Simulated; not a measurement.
**BHBr+ (triplet): inputs that go wrong**

3 inputs are run for BHBr+ (triplet) as typed; the log has to tell whether the result can be used and what must change.

Method: the settings change from run to run; program: unnamed code, Gaussian basis.

35 further runs of the same task are left out: 6 for a known fault of the program, 12 that didn't finish, 17 set aside as unsound or not needed. Runs told in other sessions of the task aren't counted.

### Step 1. The system

The geometry is a PBE0/def2-TZVP stationary point (not a proven minimum) of the parent state, kept for this charge and spin. No spin-orbit coupling is included. The filled d shell of Br may be among the frozen orbitals whatever the setting's name suggests.

3 atoms, charge 1, spin multiplicity 3.

Atoms are counted from 1 here; the program's logs count them from 0.

Bond lengths: B1–Br2 1.977 Å, B1–H3 1.279 Å. Angles: Br2–B1–H3 79.0°.

### Step 2. Input 1

File in.yaml:

```yaml
crystal:
  periodic: [false, false, false]
  atoms:
    - {symbol: B, position_ang: [0.000000, -0.188124, 1.715115]}
    - {symbol: Br, position_ang: [0.000000, 0.011759, -0.252218]}
    - {symbol: H, position_ang: [0.000000, 1.085637, 1.598465]}
basis:
  gaussian: {orbitals: cc-pVDZ}
total_charge: 1
magnetization: {spin_polarized: false, initial_magnetization: 2}
correlation: {method: fic_mrcisd_q, electrons: outside_noble_gas, active_space: {window: {electrons: 4, orbitals: 4}, states: [{multiplicity: 3, weights: []}]}}
```

The run is started by

```bash
$ dft run in.yaml --threads 1 --pin off --events-out ev --progress --plain --max-ram 2393MiB
```

What it wrote:

```text
Error: set 0 has no weights, but each of its states needs one positive weight
```

It took 0.03 s on 1 thread of INTEL XEON PLATINUM 8581C at 2.10GHz, shared host.

**Diagnosis.** The run was refused. The list of states asked for (weights, spin or count) can't be met. To mend it, mend what the message names.

### Step 3. Input 2

File in.yaml:

```yaml
crystal:
  periodic: [false, false, false]
  atoms:
    - {symbol: B, position_ang: [0.000000, -0.188124, 1.715115]}
    - {symbol: Br, position_ang: [0.000000, 0.011759, -0.252218]}
    - {symbol: H, position_ang: [0.000000, 1.085637, 1.598465]}
basis:
  gaussian: {orbitals: "6-31G*", fitting: {mean_field: def2-universal-jkfit}}
total_charge: 1
magnetization: {spin_polarized: false, initial_magnetization: 2}
correlation: {method: sc_nevpt2, electrons: outside_noble_gas, active_space: {window: {electrons: 4, orbitals: 4}, states: [{multiplicity: 3, irrep: Sigma, weights: [1]}]}}
```

The command is unchanged.

What it wrote:

```text
Functional definition: HF
  name "HF"
  cite "Fock, Z. Phys. 61, 126 (1930) doi:10.1007/BF01340294"
  parent pbe
  exchange = exact_x
  correlation = 0
the irreps are read with x along [0.000, 1.000, 0.000], y along [0.000, 0.000, 1.000] and z along [1.000, 0.000, 0.000] of the geometry given
359 factors; integrals over basis functions are off by at most 6.8e-2 eV
mean field evaluation 1: about -70663.7037 eV, gradient 1.6e1 eV
mean field evaluation 2: about -70664.8160 eV, gradient 1.5e1 eV
mean field evaluation 4: about -70665.6631 eV, gradient 1.3e0 eV
mean field evaluation 8: about -70665.7626 eV, gradient 2.9e-3 eV
mean field evaluation 16: about -70664.8497 eV, gradient 6.5e-1 eV
mean field evaluation 32: about -70664.8538 eV, gradient 3.7e0 eV
mean field -70665.76260992 eV, -2596.9188769403 hartree, gradient 1.0e-6 eV, S^2 2.000000; 7 other end points of the search recorded, 0 dependent functions left out
reference -70665.76260992 eV, -2596.9188769403 hartree; 21, 19 occupied and 31, 33 virtual orbitals, 359 factors
Error: the irrep Sigma is not accepted for these orbitals, which take A', A'', or 1 to 2
```

Run time: 0.94 s. Hardware: 1 thread of INTEL XEON PLATINUM 8581C at 2.10GHz, shared host.

What is wrong: The run stopped with an error. The symmetry label isn't among those of the (sub)group in which the program labels its orbitals. Cure: name an irrep that the log lists.

### Step 4. Input 3

File in.yaml:

```yaml
crystal:
  periodic: [false, false, false]
  atoms:
    - {symbol: B, position_ang: [0.000000, -0.188124, 1.715115]}
    - {symbol: Br, position_ang: [0.000000, 0.011759, -0.252218]}
    - {symbol: H, position_ang: [0.000000, 1.085637, 1.598465]}
basis:
  gaussian: {orbitals: cc-pVDZ}
total_charge: 1
magnetization: {spin_polarized: false, initial_magnetization: 3}
hamiltonian: {xc: {name: B3LYP}}
correlation: {method: ccsdt_q, electrons: outside_noble_gas}
accuracy: high
output: {forces: true}
```

Same command.

What it wrote:

```text
Error: a molecule whose nuclei and cores have a total charge of 41 cannot have a net charge of 1 together with 3 unpaired electrons
```

Run time: 0.03 s. Hardware: 1 thread of INTEL XEON PLATINUM 8581C at 2.10GHz, shared host.

What is wrong: The run was refused. The number of unpaired electrons doesn't fit the electron count. Fix: make charge and initial_magnetization agree.

### Step 5. How the runs ended

```
input                  level                ended                                                                                            cause    time
    1  MRCISD+Q(4,4)/cc-pVDZ              refused                               the list of states asked for (weights, spin or count) can't be met  0.03 s
    2     NEVPT2(4,4)/6-31G*  stopped by an error  the symmetry label isn't among those of the (sub)group in which the program labels its orbitals  0.94 s
    3       CCSDT(Q)/cc-pVDZ              refused                                  the number of unpaired electrons doesn't fit the electron count  0.03 s
```

2 refused, 1 stopped by an error.

Hardware used for the timed run behind this: one thread of Intel Xeon Platinum 8581C. The machine was shared, and the program was a development build.
